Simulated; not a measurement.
# Ti4W: further runs on a relaxed guess

Aim: for this structure of Ti4W, compute bands, density of states and charges, tighten the relaxation and test it by its phonons.

Method: DFT PBE, scalar-relativistic, plane waves, PAW.

1 further run of the same task is left out (it didn't finish).

## 1. The structure to begin with

The structure is trigonal, space group R-3m (No. 166). Conventional cell: a = 4.586 Å, b = 4.586 Å, c = 13.882 Å, α = 90.00°, β = 90.00°, γ = 120.00°. Ti (site symmetry 3m) has 3 W at 2.79 Å and 11 Ti at 2.85 to 3.19 Å as nearest neighbours. Ti (site symmetry 3m) is surrounded by 1 W at 2.55 Å and 7 Ti at 2.69 to 2.96 Å. W (site symmetry -3m) has 8 Ti at 2.55 to 2.79 Å as nearest neighbours.

Coordinates:

```xyz
5
Lattice="2.2931 1.3239 4.6273 -2.2931 1.3239 4.6273 0.0000 -2.6478 4.6273" Properties=species:S:1:pos:R:3 pbc="T T T"
Ti    0.0000    0.0000   12.4548
Ti    0.0000    0.0000    1.4271
Ti    0.0000    0.0000    4.3901
Ti    0.0000    0.0000    9.4917
W     0.0000    0.0000    6.9409
```

It is the end of an earlier relaxation with the same method, from a generated guess; it needn't be the stable form of this composition. At a tolerance of 0.05 Å it has space group R-3m (No. 166); it has 16.86 Å³/atom, an uncorrected energy of +0.04 eV/atom over the elements.

## 2. Electronic structure at the relaxed geometry

input.yaml

```yaml
crystal:
  lattice:
    - [2.2930757738, 1.3239079153, 4.6272773253]
    - [-2.2930757738, 1.3239079153, 4.6272773253]
    - [0.0, -2.6478158306, 4.6272773253]
  atoms:
    - { symbol: Ti, position: [0.8971991042, 0.8971991042, 0.8971991042] }
    - { symbol: Ti, position: [0.1028008958, 0.1028008958, 0.1028008958] }
    - { symbol: Ti, position: [0.3162477341, 0.3162477341, 0.3162477341] }
    - { symbol: Ti, position: [0.6837522659, 0.6837522659, 0.6837522659] }
    - { symbol: W, position: [0.5, 0.5, 0.5] }
basis:
  ecutwfc: 420
kpoints:
  mp_grid: { grid: [12, 12, 12] }
  band_path:
    path:
      - [[0.0, 0.0, 0.0], [0.5, 0.5, 0.5], [0.77876091, 0.22123909, 0.5]]
      - [[0.5, -0.22123909, 0.22123909], [0.5, 0.0, 0.0], [0.0, 0.0, 0.0], [0.36061955, -0.36061955, 0.0]]
      - [[0.63938045, 0.0, 0.36061955], [0.5, 0.0, 0.5], [0.0, 0.0, 0.0]]
    npoints: 14
hamiltonian:
  xc: pbe
scf:
  occupations: { method: gaussian, width: 0.1 }
  n_extra_bands: 12
output:
  forces: true
  stress: true
  eigenvalues: true
  populations: true
  dos: { projected: true, de: 0.02, nscf_kmesh: { grid: [15, 15, 15] } }
  bader: true
  write_density: true
  write_potential: true
  elf: true
  volumetric_format: npy
```

Launch:

```
$ dft run input.yaml --threads 1 --pin off --max-ram 2560MiB --backend cpu --events-out ev --progress --plain --runs-dir out
```

The program printed:

```text
Warning: RAYON_NUM_THREADS=1 ignored (pool sized by the plan → 1); use --threads N
scf.n_extra_bands = 12 over 31 filled bands (N_el = 62.0): the run solves 43 bands
Engine: dft, x86_64-unknown-linux-gnu
Pseudopotentials: kind: paw
Pseudopotential: Ti, paw, valence charge 12, recommended cutoff 420 eV (normal), Ti.paw
Pseudopotential: W, paw, valence charge 14, recommended cutoff 420 eV (normal), W.paw
Functional definition: PBE
  parameter kappa = 0.804
  parameter beta = 0.06672455060314922
  exchange = pbe_x(kappa = kappa, mu = beta*pi^2/3)
  correlation = pbe_c(beta = beta)
Crystal: 5 atoms, lattice volume = 84.286 Å³
Basis set: ecut = 420 eV, 1641 PW (Γ), exchange–correlation on 72×72×72 points (8 copies of the dense FFT grid, shifted against one another)
Bands: 43, of which v1, the nominal top of the filled ones, is band 31 counted from 1 (30 counted from 0)
Symmetry: 12 space group operations
Space group: R-3m (ITA 166), of the structure as read, at distance tolerance 4.4e-5 Å
k-points: 189 of 1728
Non-local potential: Ti, projectors of the file, l = 0: 3, l = 1: 2, l = 2: 3, l = 3: 1
Non-local potential: W, projectors of the file, l = 0: 3, l = 1: 2, l = 2: 2, l = 3: 1
PAW form: soft (Blöchl's): semilocal exchange-correlation on the pseudo side does not see the compensation charge
PAW one-centre angular grid: Ti, 590 points (default); XC on 64 Gauss nodes
PAW one-centre angular grid: W, 590 points (default); XC on 64 Gauss nodes
Initial density: superposition of atomic densities (neutral atoms: chi_scale 0, normalization atom), corrected by the library's trained network
Initial wavefunctions: pseudopotential atomic-orbital guess
Functional: x = pbe(κ = 0.804, μ = 0.2195149727645171), c = pbe(β = 0.06672455060314922)
SCF iter   1: F=—  HF=-20383.346039 eV  |F-HF|=—  |Δ(HF+E_count)|=         —  Δρ=1.17e-2  dr2=2.30e-1  ethr=1.77e-3  ⟨swp⟩=4.2  Hψ=28601  notcnv=0  defer=4
preconditioner: auto → Kerker (q_TF=auto, 2.592 Å⁻¹)  [metal: Δε(μ)=0.002 eV  Ē_g=3.684 eV  σ=0.100 eV  W_gap=0.01  n_scr=20 (ndim 8)  ℏωp=19.0 eV  f_vac=0.000  D(μ)=6.80/eV (n_scr^D=70)]
SCF iter   2: F=—  HF=-20383.325537 eV  |F-HF|=—  |Δ(HF+E_count)|=   2.05e-2  Δρ=5.80e-3  dr2=5.32e-2  ethr=3.71e-4  ⟨swp⟩=1.0  Hψ=9639  notcnv=0  defer=7
SCF iter   3: F=—  HF=-20383.319034 eV  |F-HF|=—  |Δ(HF+E_count)|=   6.50e-3  Δρ=8.36e-4  dr2=6.38e-4  ethr=8.58e-5  ⟨swp⟩=2.0  Hψ=8852  notcnv=0  defer=7
SCF iter   4: F=—  HF=-20383.318943 eV  |F-HF|=—  |Δ(HF+E_count)|=   9.15e-5  Δρ=1.56e-4  dr2=1.99e-5  ethr=1.03e-6  ⟨swp⟩=2.0  Hψ=9151  notcnv=0  defer=7
SCF iter   5: F=—  HF=-20383.318945 eV  |F-HF|=—  |Δ(HF+E_count)|=   2.51e-6  Δρ=3.38e-5  dr2=7.29e-7  ethr=3.21e-8  ⟨swp⟩=2.2  Hψ=11043  notcnv=0  defer=7
SCF iter   6: F=-20383.318945 eV  HF=-20383.318945 eV  |F-HF|=1.98e-8  |Δ(HF+E_count)|=   9.22e-8  Δρ=1.07e-5  dr2=7.54e-8  ethr=1.61e-10  ⟨swp⟩=12.3  Hψ=51668  notcnv=0
SCF 1 converged in 6 iterations: F = -20383.318945 eV  dr2 = 7.54e-8
NSCF: frozen V_eff on 101 k-points
NSCF: frozen V_eff on 344 k-points
SCF converged after 6 iterations
Free energy (F): -20383.318945 eV
Harris-Foulkes:  -20383.318945 eV  (|F-HF|=1.98e-8)
Internal energy: -20383.282807 eV  (E = F + TS)
E sigma→0 (E₀):  -20383.300876 eV
Entropy (-TS):   -0.036138 eV (-7.228 meV/atom)
Fermi energy:    14.835828 eV
--- Per-component energies (eV) ---
  E_band       = -717.096335
  E_kinetic    = 1541.699371
  E_local      = -3885.443508  (includes V_loc(G=0)·N_el)
  E_nonlocal   = 34.873839
  E_hartree    = 1564.016743
  E_xc         = -656.961606
  E_vxc        = -726.900655  (∫ρ·V_xc dr)
  E_paw        = -12753.531792  (= ΣΔE_a)
  E_vpaw       = -809.357748  (= ΣTr[D̂ρ^β])
  E_aug_tail   = 0.000418  (compensation charges beyond the density's cutoff)
  E_ewald      = -6227.936271
  E_smearing   = -0.036138  (= −TS)
  E_closure    = 0.000000  (closes the sum)
  Σ components = -20383.318945   (vs F -20383.318945, Δ=0.00e0)
--- Forces (eV/Å), atoms counted from 1 ---
  atom   1  Ti    -0.00000000     0.00000000     0.00003319
  atom   2  Ti     0.00000000    -0.00000000    -0.00003319
  atom   3  Ti     0.00000000    -0.00000000    -0.00425734
  atom   4  Ti    -0.00000000     0.00000000     0.00425734
  atom   5  W      0.00000000     0.00000000     0.00000000
  max |Σ_I F_I| component: 8.67e-19 eV/Å
--- Stress (GPa, compression-positive) ---
        0.001601      -0.000000      -0.000000
       -0.000000       0.001601       0.000000
       -0.000000       0.000000       0.029792
  P = ⅓ Tr σ = 0.0110 GPa (0.110 kbar)
--- Band table (eV; the first three rows and the last of 189) ---
  k-point 0: bands = ["-57.8899", "-41.5972", "-41.5298", "-41.4573", "-41.3334", "-22.2551", "-22.2048", "-22.2048", "-17.9695", "-17.9662", "-17.9662", "-17.8320", "-17.8320", "-17.8154", "-17.8154", "-17.8052", "-17.6332", "-17.5570", "-17.4466", "-17.4466", "8.4046", "12.9972", "12.9972", "13.5311", "13.6244", "13.6244", "13.7201", "13.7201", "13.9037", "13.9037", "14.1901", "14.1962", "15.9792", "15.9827", "15.9827", "16.0453", "17.1756", "17.1756", "17.7436", "17.7436", "18.0968", "18.0968", "18.1967"]
  k-point 1: bands = ["-57.8899", "-41.5955", "-41.5301", "-41.4565", "-41.3357", "-22.2551", "-22.2052", "-22.2046", "-17.9810", "-17.9743", "-17.9614", "-17.8457", "-17.8411", "-17.8172", "-17.7935", "-17.7767", "-17.6336", "-17.5588", "-17.4561", "-17.4461", "8.4960", "12.9027", "13.0359", "13.3549", "13.5441", "13.5814", "13.6378", "13.7479", "13.9280", "14.0377", "14.2780", "14.4134", "15.8899", "15.9582", "16.0004", "16.2252", "17.0352", "17.0688", "17.7431", "17.8224", "18.0563", "18.0925", "18.1414"]
  k-point 2: bands = ["-57.8899", "-41.5909", "-41.5311", "-41.4538", "-41.3422", "-22.2552", "-22.2062", "-22.2040", "-18.0066", "-17.9954", "-17.9443", "-17.8573", "-17.8534", "-17.7981", "-17.7643", "-17.7430", "-17.6338", "-17.5639", "-17.4809", "-17.4447", "8.7646", "12.6686", "13.0814", "13.1460", "13.3498", "13.4117", "13.6777", "13.8261", "13.9968", "14.2792", "14.4228", "14.7287", "15.8426", "15.8842", "16.0729", "16.4753", "16.7727", "16.7825", "17.7688", "17.9098", "17.9402", "18.0075", "18.0963"]
  k-point 188: bands = ["-57.8899", "-41.5692", "-41.5526", "-41.4665", "-41.3299", "-22.2417", "-22.2057", "-22.2057", "-17.9468", "-17.9468", "-17.9171", "-17.9171", "-17.9062", "-17.7734", "-17.7491", "-17.7491", "-17.7206", "-17.5880", "-17.4445", "-17.4445", "10.0542", "10.8407", "12.1576", "12.1576", "13.2529", "13.6709", "13.7956", "13.7956", "14.4000", "14.4000", "14.4880", "14.4880", "15.4680", "15.4680", "17.2080", "17.2080", "17.3070", "17.5296", "17.5296", "17.7360", "18.2350", "18.2350", "18.4407"]
--- Löwdin populations: 5 sites ---
  site symbol       q [e]
     0     Ti     11.7460
     1     Ti     11.7460
     2     Ti     11.8288
     3     Ti     11.8288
     4      W     14.2835
  spilling = 0.009143 (of n_electrons = 62.000000)
--- Bader charges: 5 sites ---
  site symbol  charge [e]  shift [e]
     0     Ti      0.7232     0.0028
     1     Ti      0.7232     0.0028
     2     Ti      0.4165     0.0002
     3     Ti      0.4165     0.0002
     4      W     -2.2794     0.0060
  estimated error of the sums over rays = 7.8e-4 e
```

It took 2.3 min on 1 thread of Intel Xeon Platinum 8223CL at 3.00GHz (Skylake/Cascade Lake), shared host; peak memory 1 GiB.

Per atom:

```tsv
atom	Löwdin electrons	Bader charge (e)	Bader volume (Å³)
Ti1	11.75	+0.72	13.4
Ti2	11.75	+0.72	13.4
Ti3	11.83	+0.42	14.4
Ti4	11.83	+0.42	14.4
W5	14.28	-2.28	28.8
```

The Löwdin counts miss 0.57 of the 62 electrons, which the atomic orbitals do not span, so they are no charges.

bands.tsv at the labelled points (eV, zero at the Fermi level; the bands nearest the Fermi level):

```tsv
point	band 28	band 29	band 30	band 31	band 32	band 33	band 34	band 35
Γ	-1.12	-0.93	-0.93	-0.65	-0.64	1.14	1.15	1.15
T	-1.04	-0.44	-0.44	-0.35	-0.35	0.63	0.63	2.37
H2	-0.55	-0.36	-0.13	-0.12	0.07	0.28	0.68	1.04
H0	-0.55	-0.36	-0.13	-0.12	0.07	0.28	0.68	1.04
L	-0.85	-0.68	-0.29	-0.28	0.05	0.32	0.88	1.21
Γ	-1.12	-0.93	-0.93	-0.65	-0.64	1.14	1.15	1.15
S0	-0.61	-0.47	-0.33	0.03	0.13	0.45	0.58	0.73
S2	-0.61	-0.47	-0.33	0.03	0.13	0.45	0.58	0.73
F	-0.84	-0.56	-0.28	-0.07	0.03	0.58	1.28	1.44
Γ	-1.12	-0.93	-0.93	-0.65	-0.64	1.14	1.15	1.15
```

States per cell in windows of 1 eV, from dos.tsv and pdos.tsv (zero at the Fermi level):

```csv
from,to,total,Ti 4s,Ti 3d,W 5d
-6,-5,0.44,0.29,0.01,0.00
-5,-4,0.86,0.48,0.06,0.02
-4,-3,1.30,0.58,0.28,0.13
-3,-2,5.34,1.07,2.44,1.50
-2,-1,4.79,0.29,2.59,1.67
-1,0,9.14,0.34,6.35,1.93
0,1,6.25,0.29,5.02,0.36
1,2,4.46,0.08,4.04,0.19
```

The solved bands begin to run out at 3.2 eV, so nothing above is shown.

Below -6 eV lie 40 or so more states.

The maps below are laid out on this run's own conventional cell (a, b, c = 4.586, 4.586, 13.882 Å).

Density in a lattice plane of the grid's cell (edges 4.59 and 13.88 Å, at 0.333 of the third edge), which holds Ti and W.

Ten even steps from '0' (0.16 e/Å³) to '9' (9.65 e/Å³):
```
00000000
00000000
00001550
00000430
00000000
00000110
00001970
00000110
00000000
00000000
00001960
00000430
00000000
00000000
00000850
00000640
00000000
00000000
00000530
00000960
```
Columns run along the first of these edges and rows up along the second, over one cell in 8 and 20 even steps from the bottom left corner. Atoms in the plane (fractional): Ti at (0.67, 0.23), Ti at (0.67, 0.44), Ti at (0.67, 0.65), Ti at (0.67, 0.02), W at (0.67, 0.83).

ELF in the same plane.

Values, 12 rows by 6 columns:
```
0.48 0.16 0.48 0.38 0.37 0.38
0.49 0.33 0.49 0.60 0.02 0.60
0.48 0.16 0.48 0.37 0.38 0.37
0.46 0.36 0.46 0.40 0.21 0.39
0.48 0.33 0.48 0.13 0.30 0.13
0.49 0.34 0.49 0.14 0.25 0.14
0.48 0.52 0.48 0.38 0.25 0.38
0.46 0.13 0.46 0.52 0.18 0.52
0.48 0.51 0.48 0.38 0.25 0.37
0.49 0.34 0.49 0.15 0.28 0.15
0.48 0.33 0.48 0.13 0.29 0.13
0.46 0.36 0.46 0.41 0.19 0.40
```
Columns run along the first of these edges and rows up along the second, over one cell in 6 and 12 even steps from the bottom left corner. Atoms in the plane (fractional): Ti at (0.67, 0.23), Ti at (0.67, 0.44), Ti at (0.67, 0.65), Ti at (0.67, 0.02), W at (0.67, 0.83).

Both are smooth fields of the valence electrons: close to the nuclei they are not physical.

The highest ELF values outside the cores: 0.64 between the atoms, 1.8 Å from Ti.

## 3. A further run, with the input changed

input.yaml

```yaml
crystal:
  lattice:
    - [2.2930757738, 1.3239079153, 4.6272773253]
    - [-2.2930757738, 1.3239079153, 4.6272773253]
    - [0.0, -2.6478158306, 4.6272773253]
  atoms:
    - { symbol: Ti, position: [0.8971991042, 0.8971991042, 0.8971991042] }
    - { symbol: Ti, position: [0.1028008958, 0.1028008958, 0.1028008958] }
    - { symbol: Ti, position: [0.3162477341, 0.3162477341, 0.3162477341] }
    - { symbol: Ti, position: [0.6837522659, 0.6837522659, 0.6837522659] }
    - { symbol: W, position: [0.5, 0.5, 0.5] }
basis:
  ecutwfc: 420
kpoints:
  mp_grid: { grid: [12, 12, 12] }
hamiltonian:
  xc: pbe
scf:
  occupations: { method: fermi_dirac, width: 2.0 }
  max_iter: 100
output:
  forces: true
  eigenvalues: true
  stress: true
```

Launch:

```
$ dft run input.yaml --threads 1 --pin off --max-ram 2560MiB --backend cpu --events-out ev --progress --plain --runs-dir out
```

The program printed, cut to the lines that bear on the results:

```text
Warning: RAYON_NUM_THREADS=1 ignored (pool sized by the plan → 1); use --threads N
band count auto-derived: 80 (N_el = 62.0; filled up to band 31; 38 by the electrons, moments and atoms)
[...]
[... 4 set-up lines as earlier in the session ...]
[...]
Crystal: 5 atoms, lattice volume = 84.286 Å³
[...]
  atom   2  Ti     0.00000000    -0.00000000     0.16214118
  atom   3  Ti     0.00000000     0.00000000    -2.30223748
  atom   4  Ti    -0.00000000    -0.00000000     2.30223748
  atom   5  W      0.00000000     0.00000000     0.00000000
[...]
--- Stress (GPa, compression-positive) ---
       42.466435      -0.000000      -0.000000
       -0.000000      42.466435      -0.000000
       -0.000000      -0.000000      48.910168
  P = ⅓ Tr σ = 44.6143 GPa (446.143 kbar)
--- Band table (eV; the first three rows and the last of 189) ---
[...]
```

Wall time 59 s (1 thread of Intel Xeon Platinum 8223CL at 3.00GHz (Skylake/Cascade Lake), shared host); peak memory 1.1 GiB.

## 4. Can this result be trusted?

This run ends as converged. It gives a pressure of 45 GPa and a largest force of 2.3 eV/Å, far from the sound run.

Look at the input: scf.occupations.method is fermi_dirac; scf.occupations.width is 2.0. The width is far wider than usual, so occupations near the Fermi level are blurred and the entropy term grows. A Fermi-Dirac width of 2 eV is an electron temperature of 23200 K.

The way back: set scf.occupations.method to gaussian and scf.occupations.width to 0.1.

```tsv
run	ending	energy change	pressure (GPa)	gap (eV)	force (eV/Å)	cycles	time
step 2	converged	0	0.0	0.00	0.00	6	2.3 min
altered	converged	-1.18 eV/atom (σ→0)	44.6	0.00	2.30	7	59 s
```

Changing the smearing moves the energy by -1.18 eV/atom (σ→0 values), and the pressure goes from 0.0 to 44.6 GPa and the largest force goes from 0.00 to 2.30 eV/Å.

(Continued in part 2 of 3.)
